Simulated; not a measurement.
# Mg2Cd3Te5: properties of a relaxed candidate

This session takes a relaxed cell of Mg2Cd3Te5 and sets out to compute bands, density of states and charges, tighten the relaxation and test it by its phonons.

Computed with an electronic-structure code (DFT PBE, scalar-relativistic, plane waves, PAW, unless a step's input says otherwise).

2 further runs of the same task are left out: 1 that didn't finish, 1 set aside as unsound or not needed.

## 1. Starting point

The structure is trigonal, space group R3m (No. 160). The conventional cell has a = 4.654 Å, b = 4.654 Å, c = 56.816 Å, α = 90.00°, β = 90.00°, γ = 120.00°. Around Mg (site symmetry 3m) lie 4 Te at 2.82 to 2.83 Å. Cd (site symmetry 3m) is surrounded by 4 Te at 2.86 to 2.87 Å. Cd (site symmetry 3m) has 4 Te at 2.86 Å as nearest neighbours. Te (site symmetry 3m) is surrounded by 3 Mg at 2.83 Å and 1 Cd at 2.87 Å. Around Te (site symmetry 3m) lie 4 Cd at 2.86 Å. Te (site symmetry 3m) has 1 Mg at 2.82 Å and 3 Cd at 2.86 Å as nearest neighbours. Only part of the 10 independent sites is listed.

Coordinates:

```cif
data_structure
_symmetry_space_group_name_H-M 'R3m:H'
_symmetry_Int_Tables_number 160
_cell_length_a 4.6542
_cell_length_b 4.6542
_cell_length_c 56.8164
_cell_angle_alpha 90.000
_cell_angle_beta 90.000
_cell_angle_gamma 120.000
_cell_volume 1065.86
loop_
_atom_site_label
_atom_site_type_symbol
_atom_site_symmetry_multiplicity
_atom_site_Wyckoff_symbol
_atom_site_fract_x
_atom_site_fract_y
_atom_site_fract_z
_atom_site_occupancy
Mg1 Mg 3 a 0.00000 0.00000 0.00013 1
Mg2 Mg 3 a 0.00000 0.00000 0.20055 1
Cd1 Cd 3 a 0.33333 0.66667 0.06614 1
Cd2 Cd 3 a 0.66667 0.33333 0.13366 1
Cd3 Cd 3 a 0.33333 0.66667 0.26648 1
Te1 Te 3 a 0.33333 0.66667 0.01566 1
Te2 Te 3 a 0.66667 0.33333 0.08330 1
Te3 Te 3 a 0.00000 0.00000 0.15088 1
Te4 Te 3 a 0.33333 0.66667 0.21606 1
Te5 Te 3 a 0.66667 0.33333 0.28380 1
```

The cell was relaxed beforehand at this level, from a generated guess; it needn't be the stable form of this composition. At a tolerance of 0.02 Å it has space group R3m (No. 160); it has 35.53 Å³/atom, an uncorrected energy of -0.63 eV/atom over the elements.

## 2. Static run: bands, density of states and charges

Input file input.yaml:

```yaml
crystal:
  lattice:
    - [2.3271151653, 1.3435605671, 18.9387880647]
    - [-2.3271151653, 1.3435605671, 18.9387880647]
    - [0.0, -2.6871211342, 18.9387880647]
  atoms:
    - { symbol: Mg, position: [0.9998716319, 0.9998716319, 0.9998716319] }
    - { symbol: Mg, position: [0.7994512108, 0.7994512108, 0.7994512108] }
    - { symbol: Cd, position: [0.6005294558, 0.6005294558, 0.6005294558] }
    - { symbol: Cd, position: [0.199677875, 0.199677875, 0.199677875] }
    - { symbol: Cd, position: [0.4001820567, 0.4001820567, 0.4001820567] }
    - { symbol: Te, position: [0.6510105562, 0.6510105562, 0.6510105562] }
    - { symbol: Te, position: [0.2500288115, 0.2500288115, 0.2500288115] }
    - { symbol: Te, position: [0.8491172222, 0.8491172222, 0.8491172222] }
    - { symbol: Te, position: [0.4506020455, 0.4506020455, 0.4506020455] }
    - { symbol: Te, position: [0.0495291343, 0.0495291343, 0.0495291343] }
basis:
  ecutwfc: 420
kpoints:
  mp_grid: { grid: [6, 6, 6] }
  band_path:
    path:
      - [[0.0, 0.0, 0.0], [-0.5, -0.5, -0.5], [-0.5, -0.17002187, -0.82997813]]
      - [[-0.17002187, 0.17002187, -0.5], [0.0, 0.0, -0.5], [0.0, 0.0, 0.0], [0.0, 0.33501094, -0.33501094]]
      - [[-0.33501094, 0.0, -0.66498906], [-0.5, 0.0, -0.5], [0.0, 0.0, 0.0]]
    npoints: 14
hamiltonian:
  xc: pbe
scf:
  occupations: { method: gaussian, width: 0.02 }
  n_extra_bands: 25
output:
  forces: true
  stress: true
  eigenvalues: true
  populations: true
  dos: { projected: true, de: 0.02, nscf_kmesh: { grid: [9, 9, 9] } }
  bader: true
  write_density: true
  write_potential: true
  elf: true
  volumetric_format: npy
```

On the command line:

```
$ dft run input.yaml --threads 4 --pin off --max-ram 8192MiB --backend cpu --events-out ev --progress --plain --runs-dir out
```

The log of the run:

```text
Warning: RAYON_NUM_THREADS=4 ignored (pool sized by the plan → 4); use --threads N
basis.fft_grid_basis auto: the FFT boxes are laid along the combinations [[1, -1, 0], [0, 1, 0], [0, -1, 1]] of the cell's own vectors, 4.654, 19.128 and 4.654 Å long. The dense box has 32×128×32 points. Along the cell's own vectors, as sized, it would have 128×128×128, 16.00 times as many. Of the 6 symmetry operations that the crystal satisfies within crystal.symmetry.tolerance (time reversal apart; of a slab, those that keep its plane) the dense box along the cell's own vectors carries 6, and the one as laid loses 4 of those. basis.fft_grid_basis: typed keeps the cell's own vectors: state it where this run's energies or levels are differenced outside the engine with another run's, or held beside a run that keeps those vectors. Those combinations have planes normal to reciprocal vector 3, as the cell's own vectors have. Each planar average written beside output.write_density, output.write_potential has a row for each plane of the box: 32. The volumetric files lie along those combinations, not along the cell's own vectors: a cube or XSF file states them, and fields.json those of NumPy files.
scf.n_extra_bands = 25 over 80 filled bands (N_el = 160.0): the run solves 105 bands
Engine: dft, x86_64-unknown-linux-gnu
Pseudopotentials: kind: paw
Pseudopotential: Mg, paw, valence charge 10, recommended cutoff 420 eV (normal), Mg.paw
Pseudopotential: Cd, paw, valence charge 20, recommended cutoff 420 eV (normal), Cd.paw
Pseudopotential: Te, paw, valence charge 16, recommended cutoff 420 eV (normal), Te.paw
Functional definition: PBE
  parameter kappa = 0.804
  parameter beta = 0.06672455060314922
  exchange = pbe_x(kappa = kappa, mu = beta*pi^2/3)
  correlation = pbe_c(beta = beta)
Crystal: 10 atoms, lattice volume = 355.286 Å³
Basis set: ecut = 420 eV, 6963 PW (Γ), FFT grids on a1−a2, a2, −a2+a3, exchange–correlation on 64×256×64 points (8 copies of the dense FFT grid, shifted against one another)
Bands: 105, of which v1, the nominal top of the filled ones, is band 80 counted from 1 (79 counted from 0)
Symmetry: 6 space group operations
Space group: R3m (ITA 160), of the structure as read, at distance tolerance 7.1e-5 Å
k-points: 32 of 216 (time reversal used)
Non-local potential: Mg, projectors of the file, l = 0: 3, l = 1: 2, l = 2: 1
Non-local potential: Cd, projectors of the file, l = 0: 3, l = 1: 2, l = 2: 2, l = 3: 1
Non-local potential: Te, projectors of the file, l = 0: 2, l = 1: 2, l = 2: 2, l = 3: 2
PAW form: soft (Blöchl's): semilocal exchange-correlation on the pseudo side does not see the compensation charge
PAW one-centre angular grid: Mg, 110 points (default); XC on 64 Gauss nodes
PAW one-centre angular grid: Cd, 590 points (default); XC on 64 Gauss nodes
PAW one-centre angular grid: Te, 590 points (default); XC on 64 Gauss nodes
Initial density: superposition of atomic densities (neutral atoms: chi_scale 0, normalization atom), corrected by the library's trained network
Initial wavefunctions: pseudopotential atomic-orbital guess
Functional: x = pbe(κ = 0.804, μ = 0.2195149727645171), c = pbe(β = 0.06672455060314922)
SCF iter   1: F=—  HF=-63517.039341 eV  |F-HF|=—  |Δ(HF+E_count)|=         —  Δρ=1.22e-3  dr2=2.23e-2  ethr=1.77e-3  ⟨swp⟩=7.2  Hψ=13977  notcnv=0  defer=243
preconditioner: auto → Resta (q_TF=auto, 2.389 Å⁻¹)  ε∞=3.1  [insulator: Δε(μ)=1.009 eV  Ē_g=11.289 eV  σ=0.020 eV  W_gap=1.00  n_scr=80 (ndim 8)  ℏωp=16.5 eV  f_vac=0.178  D(μ)=0.00/eV (n_scr^D=0)  ε∞_Penn≈3.1]
SCF iter   2: F=—  HF=-63517.035267 eV  |F-HF|=—  |Δ(HF+E_count)|=   4.07e-3  Δρ=6.39e-4  dr2=3.86e-3  ethr=1.40e-5  ⟨swp⟩=2.1  Hψ=5954  notcnv=0  defer=595
SCF iter   3: F=—  HF=-63517.034822 eV  |F-HF|=—  |Δ(HF+E_count)|=   4.45e-4  Δρ=2.03e-4  dr2=5.03e-4  ethr=2.41e-6  ⟨swp⟩=2.0  Hψ=4078  notcnv=0  defer=595
SCF iter   4: F=—  HF=-63517.034925 eV  |F-HF|=—  |Δ(HF+E_count)|=   1.03e-4  Δρ=9.82e-5  dr2=6.44e-5  ethr=3.14e-7  ⟨swp⟩=2.0  Hψ=3465  notcnv=0  defer=595
SCF iter   5: F=—  HF=-63517.035219 eV  |F-HF|=—  |Δ(HF+E_count)|=   2.94e-4  Δρ=4.37e-5  dr2=1.72e-5  ethr=4.03e-8  ⟨swp⟩=2.2  Hψ=4473  notcnv=0  defer=595
SCF iter   6: F=—  HF=-63517.035227 eV  |F-HF|=—  |Δ(HF+E_count)|=   7.84e-6  Δρ=1.54e-5  dr2=1.93e-6  ethr=1.08e-8  ⟨swp⟩=2.0  Hψ=3867  notcnv=0  defer=595
SCF iter   7: F=—  HF=-63517.035229 eV  |F-HF|=—  |Δ(HF+E_count)|=   2.19e-6  Δρ=5.65e-6  dr2=2.30e-7  ethr=1.21e-9  ⟨swp⟩=2.0  Hψ=4170  notcnv=0  defer=595
SCF iter   8: F=-63517.035230 eV  HF=-63517.035230 eV  |F-HF|=2.57e-8  |Δ(HF+E_count)|=   3.09e-7  Δρ=2.15e-6  dr2=3.65e-8  ethr=6.25e-11  ⟨swp⟩=18.3  Hψ=28015  notcnv=0
SCF 1 converged in 8 iterations: F = -63517.035230 eV  dr2 = 3.65e-8
NSCF: frozen V_eff on 101 k-points
NSCF: frozen V_eff on 85 k-points
SCF converged after 8 iterations
Free energy (F): -63517.035230 eV
Harris-Foulkes:  -63517.035230 eV  (|F-HF|=2.57e-8)
Internal energy: -63517.035230 eV  (E = F + TS)
E sigma→0 (E₀):  -63517.035230 eV
Fermi energy:    6.263729 eV
--- Per-component energies (eV) ---
  E_band       = -3811.244102
  E_kinetic    = 2565.596912
  E_local      = -24196.757398  (includes V_loc(G=0)·N_el)
  E_nonlocal   = -1258.444389
  E_hartree    = 11959.310262
  E_xc         = -1207.411596
  E_vxc        = -1257.394071  (∫ρ·V_xc dr)
  E_paw        = -36149.934531  (= ΣΔE_a)
  E_vpaw       = -3582.877135  (= ΣTr[D̂ρ^β])
  E_aug_tail   = -0.000894  (compensation charges beyond the density's cutoff)
  E_ewald      = -15229.393595
  E_smearing   = -0.000000  (= −TS)
  E_closure    = 0.000000  (closes the sum)
  Σ components = -63517.035230   (vs F -63517.035230, Δ=0.00e0)
--- Forces (eV/Å), atoms counted from 1 ---
  atom   1  Mg     0.00000000     0.00000000    -0.00004753
  atom   2  Mg     0.00000000     0.00000000    -0.00024945
  atom   3  Cd     0.00000000     0.00000000     0.00015334
  atom   4  Cd     0.00000000     0.00000000     0.00035265
  atom   5  Cd     0.00000000     0.00000000     0.00002299
  atom   6  Te     0.00000000     0.00000000     0.00037155
  atom   7  Te     0.00000000    -0.00000000     0.00052665
  atom   8  Te     0.00000000    -0.00000000    -0.00155921
  atom   9  Te     0.00000000     0.00000000     0.00081054
  atom  10  Te     0.00000000    -0.00000000    -0.00036731
  max |Σ_I F_I| component: 1.42e-5 eV/Å
--- Stress (GPa, compression-positive) ---
       -0.001791       0.000000       0.000000
        0.000000      -0.001791      -0.000000
        0.000000      -0.000000      -0.001170
  P = ⅓ Tr σ = -0.0016 GPa (-0.016 kbar)
--- Band table (eV; the first three rows and the last of 32) ---
  k-point 0: bands = ["-96.1403", "-96.1379", "-96.1304", "-69.8288", "-69.8254", "-57.2029", "-57.2029", "-57.2025", "-57.2004", "-57.2004", "-57.1999", "-57.1931", "-57.1926", "-57.1926", "-36.5850", "-36.5822", "-36.5822", "-36.5816", "-36.5788", "-36.5788", "-30.0387", "-30.0366", "-30.0366", "-30.0309", "-30.0309", "-29.9663", "-29.9663", "-29.9638", "-29.9638", "-29.9387", "-29.9387", "-29.9362", "-29.9362", "-29.9354", "-29.9328", "-29.8630", "-29.8609", "-29.8504", "-29.8504", "-29.8481", "-29.8481", "-29.8273", "-29.8273", "-29.8249", "-29.8249", "-4.9356", "-4.8133", "-4.7720", "-4.5336", "-4.4811", "-2.2271", "-2.2271", "-2.2136", "-2.2136", "-2.1962", "-2.1962", "-2.1514", "-2.0297", "-2.0297", "-2.0277", "-2.0277", "-2.0170", "-2.0170", "-2.0109", "-1.8889", "2.0974", "2.2345", "3.6356", "4.0849", "4.9440", "4.9440", "4.9773", "4.9773", "5.3924", "5.3924", "5.5571", "5.5571", "5.6400", "5.7304", "5.7304", "6.7968", "7.7051", "7.7448", "8.2751", "8.4812", "10.5581", "10.5790", "10.5790", "10.6598", "10.9121", "10.9121", "10.9337", "10.9337", "10.9656", "10.9656", "10.9770", "11.0551", "11.0551", "12.5239", "12.5641", "13.4420", "13.6493", "13.6493", "13.9552", "13.9552"]
  k-point 1: bands = ["-96.1403", "-96.1379", "-96.1304", "-69.8288", "-69.8254", "-57.2029", "-57.2029", "-57.2025", "-57.2004", "-57.2004", "-57.1999", "-57.1931", "-57.1926", "-57.1926", "-36.5849", "-36.5822", "-36.5822", "-36.5816", "-36.5788", "-36.5788", "-30.0387", "-30.0367", "-30.0366", "-30.0309", "-30.0308", "-29.9663", "-29.9662", "-29.9639", "-29.9637", "-29.9387", "-29.9387", "-29.9362", "-29.9362", "-29.9353", "-29.9328", "-29.8630", "-29.8608", "-29.8505", "-29.8504", "-29.8482", "-29.8481", "-29.8274", "-29.8272", "-29.8250", "-29.8248", "-4.8541", "-4.7457", "-4.6989", "-4.4776", "-4.4290", "-2.2100", "-2.1956", "-2.1867", "-2.1772", "-2.1764", "-2.1712", "-2.1074", "-2.0448", "-2.0365", "-2.0284", "-2.0281", "-2.0229", "-2.0142", "-1.9660", "-1.8358", "2.1591", "2.3362", "3.3621", "3.7113", "4.1571", "4.3238", "4.4234", "4.7087", "4.8147", "4.8331", "4.9921", "5.1125", "5.3977", "5.4583", "5.5220", "7.8891", "8.3407", "8.6012", "9.0177", "9.1739", "9.6813", "10.2356", "10.3946", "10.5782", "10.7149", "10.9834", "11.0044", "11.0117", "11.2945", "11.4094", "11.6122", "11.6712", "11.7985", "11.9794", "12.1021", "12.8445", "13.1832", "13.4212", "13.7407", "14.2228"]
  k-point 2: bands = ["-96.1403", "-96.1379", "-96.1304", "-69.8288", "-69.8254", "-57.2029", "-57.2029", "-57.2025", "-57.2004", "-57.2004", "-57.1999", "-57.1931", "-57.1926", "-57.1926", "-36.5849", "-36.5823", "-36.5822", "-36.5816", "-36.5789", "-36.5788", "-30.0386", "-30.0368", "-30.0365", "-30.0309", "-30.0307", "-29.9664", "-29.9660", "-29.9639", "-29.9635", "-29.9388", "-29.9387", "-29.9363", "-29.9361", "-29.9352", "-29.9327", "-29.8628", "-29.8607", "-29.8506", "-29.8504", "-29.8483", "-29.8482", "-29.8275", "-29.8271", "-29.8250", "-29.8246", "-4.6916", "-4.5988", "-4.5576", "-4.3533", "-4.3228", "-2.1800", "-2.1670", "-2.1631", "-2.1397", "-2.0986", "-2.0960", "-2.0516", "-2.0434", "-2.0315", "-2.0215", "-2.0208", "-2.0066", "-1.9177", "-1.8504", "-1.7097", "2.0646", "2.2341", "2.4408", "2.8164", "3.0099", "3.6121", "3.7579", "4.3560", "4.4349", "4.4810", "4.7727", "4.8716", "4.9496", "4.9773", "5.2157", "8.0667", "8.5529", "8.6952", "8.8856", "9.0034", "9.2471", "9.9070", "10.3215", "11.0114", "11.0369", "11.0493", "11.4563", "11.6249", "12.0843", "12.1259", "12.1327", "12.6293", "12.9660", "13.1571", "13.2206", "13.2271", "13.5199", "13.8425", "13.9410", "14.0908"]
  k-point 31: bands = ["-96.1403", "-96.1379", "-96.1304", "-69.8288", "-69.8254", "-57.2029", "-57.2029", "-57.2025", "-57.2004", "-57.2004", "-57.1999", "-57.1931", "-57.1926", "-57.1926", "-36.5850", "-36.5822", "-36.5822", "-36.5816", "-36.5788", "-36.5788", "-30.0387", "-30.0366", "-30.0366", "-30.0309", "-30.0309", "-29.9663", "-29.9663", "-29.9638", "-29.9638", "-29.9387", "-29.9387", "-29.9362", "-29.9362", "-29.9354", "-29.9329", "-29.8630", "-29.8609", "-29.8504", "-29.8504", "-29.8481", "-29.8481", "-29.8273", "-29.8273", "-29.8249", "-29.8249", "-4.9200", "-4.8649", "-4.7202", "-4.5643", "-4.4662", "-2.2271", "-2.2271", "-2.2136", "-2.2136", "-2.1962", "-2.1962", "-2.1473", "-2.0297", "-2.0297", "-2.0277", "-2.0277", "-2.0232", "-2.0169", "-2.0169", "-1.8802", "1.9167", "2.6671", "3.0587", "4.8576", "4.9327", "4.9327", "4.9930", "4.9930", "5.0172", "5.3706", "5.3706", "5.5900", "5.5900", "5.7147", "5.7147", "7.2712", "7.3811", "7.7886", "8.2775", "8.4395", "10.4709", "10.5687", "10.6894", "10.6894", "10.7187", "10.7187", "10.9264", "10.9264", "10.9846", "10.9846", "11.1234", "11.1234", "11.5137", "11.8785", "12.7471", "13.8066", "13.8256", "13.8256", "13.9467", "14.0043"]
--- Löwdin populations: 10 sites ---
  site symbol       q [e]
     0     Mg      8.6903
     1     Mg      8.6902
     2     Cd     18.8753
     3     Cd     18.8732
     4     Cd     18.8749
     5     Te     17.0989
     6     Te     16.9181
     7     Te     16.9783
     8     Te     17.0988
     9     Te     16.9800
  spilling = 0.005762 (of n_electrons = 160.000000)
--- Bader charges: 10 sites ---
  site symbol  charge [e]  shift [e]
     0     Mg      1.5338     0.0004
     1     Mg      1.5338     0.0004
     2     Cd      0.5268     0.0005
     3     Cd      0.5304     0.0005
     4     Cd      0.5307     0.0005
     5     Te     -1.2817     0.0002
     6     Te     -0.5282     0.0006
     7     Te     -0.7811     0.0003
     8     Te     -1.2806     0.0002
     9     Te     -0.7839     0.0003
  estimated error of the sums over rays = 2.6e-4 e
```

It took 3.4 min on 4 threads of Intel Xeon Platinum 8259CL at 2.50GHz (Skylake/Cascade Lake), shared host; peak memory 2.7 GiB.

Site by site:

```csv
atom,Löwdin electrons,Bader charge (e),Bader volume (Å³)
Mg1,8.69,+1.53,8.7
Mg2,8.69,+1.53,8.7
Cd3,18.88,+0.53,26.3
Cd4,18.87,+0.53,26.3
Cd5,18.87,+0.53,26.3
Te6,17.10,-1.28,57.6
Te7,16.92,-0.53,45.5
Te8,16.98,-0.78,49.0
Te9,17.10,-1.28,57.6
Te10,16.98,-0.78,49.0
```

The Löwdin counts miss 0.92 of the 160 electrons, which the atomic orbitals do not span, so they are no charges.

From bands.tsv, the levels nearest the gap at the path's corners, in eV from the valence-band top:

```
point  band 77  band 78  band 79  band 80  band 81  band 82  band 83  band 84
    Γ    -0.17    -0.09     0.00     0.00     1.07     1.97     2.01     2.54
    T    -0.14    -0.14    -0.02    -0.02     1.54     1.65     2.06     2.55
   H2    -1.24    -1.23    -1.14    -1.10     3.03     3.22     3.42     3.78
   H0    -1.24    -1.23    -1.14    -1.10     3.03     3.22     3.42     3.78
    L    -1.08    -0.95    -0.66    -0.65     2.09     2.81     2.85     3.02
    Γ    -0.17    -0.09     0.00     0.00     1.07     1.97     2.01     2.54
   S0    -1.31    -1.18    -1.17    -1.10     3.03     3.23     3.40     3.80
   S2    -1.31    -1.18    -1.17    -1.10     3.03     3.23     3.40     3.80
    F    -1.04    -0.98    -0.79    -0.73     2.44     2.46     2.72     3.00
    Γ    -0.17    -0.09     0.00     0.00     1.07     1.97     2.01     2.54
```

Highest filled and lowest empty level along the path:

```
distance (1/Å)  highest filled (eV)  lowest empty (eV)
          0.00                 0.00               1.07
          0.05                 0.00               1.14
          0.09                -0.01               1.30
          0.14                -0.02               1.49
          0.29                -0.07               1.84
          0.55                -0.46               2.67
          0.80                -0.78               3.02
          1.06                -1.10               3.03
          1.16                -1.09               3.17
          1.29                -0.85               2.78
          1.42                -0.70               2.26
          1.57                -0.65               2.10
          1.79                -0.50               2.37
          2.02                -0.23               2.23
          2.24                -0.01               1.18
          2.49                -0.10               1.85
          2.75                -0.33               2.80
          3.01                -0.75               3.02
          3.20                -1.10               3.03
          3.33                -0.94               2.86
          3.46                -0.81               2.69
          3.58                -0.74               2.50
          3.76                -0.69               2.43
          3.98                -0.47               2.40
          4.21                -0.16               1.95
          4.43                 0.00               1.07
```

States per cell in windows of 1 eV, from dos.tsv and pdos.tsv (zero at the valence-band top):

```csv
from,to,total,Cd 5s,Cd 4d,Te 5p
-7,-6,0.00,0.00,0.00,0.00
-6,-5,0.00,0.00,0.00,0.00
-5,-4,0.00,0.00,0.00,0.00
-4,-3,7.15,1.78,0.06,4.47
-3,-2,3.97,0.20,0.05,3.16
-2,-1,11.65,0.14,0.15,10.73
-1,0,7.22,0.03,0.15,6.73
0,1,0.00,0.00,0.00,0.00
1,2,0.13,0.06,0.00,0.03
2,3,3.62,1.37,0.01,1.01
3,4,7.34,1.13,0.01,1.40
4,5,7.25,0.26,0.00,0.65
5,6,9.93,0.12,0.01,0.39
6,7,7.40,0.10,0.00,0.25
```

Below -7 eV lie 130 or so more states.

The maps below are laid out on this run's own conventional cell (a, b, c = 4.654, 4.654, 56.816 Å).

Density in a lattice plane of the grid's cell (edges 4.65 and 56.82 Å, at 0.000 of the third edge), which holds Mg and Cd and Te.

Ten even steps from ' ' (0.01 e/Å³) to '@' (31.42 e/Å³):
```
            
            
++          
@@          
            
            
++          
%%          
            
            
++          
%%          
            
            
++          
%%          
            
            
++          
@@          
```
Columns run along the first of these edges and rows up along the second, over one cell in 6 and 20 even steps from the bottom left corner. Atoms in the plane (fractional): Mg at (0.00, 1.00), Mg at (0.00, 0.80), Cd at (0.00, 0.60), Cd at (0.00, 0.20), Cd at (0.00, 0.40), Te at (0.00, 0.65), Te at (0.00, 0.25), Te at (0.00, 0.85), Te at (0.00, 0.45), Te at (0.00, 0.05).

ELF in the same plane.

Ten even steps from ' ' (0.00) to '@' (0.91):
```
      ..    
    --++--  
  ==**..**==
....**##**..
      ..    
    ==**==  
  ==##..##==
@@==::++::==
      ..    
    ==**==  
  ==%%..##==
@@==::++::==
      ..    
    --**--  
::==**..**==
@@==::++::==
      ..    
    ==**==  
  ==**..**==
....######..
```
Columns run along the first of these edges and rows up along the second, over one cell in 6 and 20 even steps from the bottom left corner. Atoms in the plane (fractional): Mg at (0.00, 1.00), Mg at (0.00, 0.80), Cd at (0.00, 0.60), Cd at (0.00, 0.20), Cd at (0.00, 0.40), Te at (0.00, 0.65), Te at (0.00, 0.25), Te at (0.00, 0.85), Te at (0.00, 0.45), Te at (0.00, 0.05).

Both are smooth fields of the valence electrons: close to the nuclei they are not physical.

Outside the cores ELF peaks at 0.88 on the Mg–Te line, 1.4 Å from Mg; 0.87 on the Te–Mg line, 1.4 Å from Te; 0.69 beside Te, off the lines to its neighbours, 1.3 Å from Te.

(Continued in part 2 of 4.)
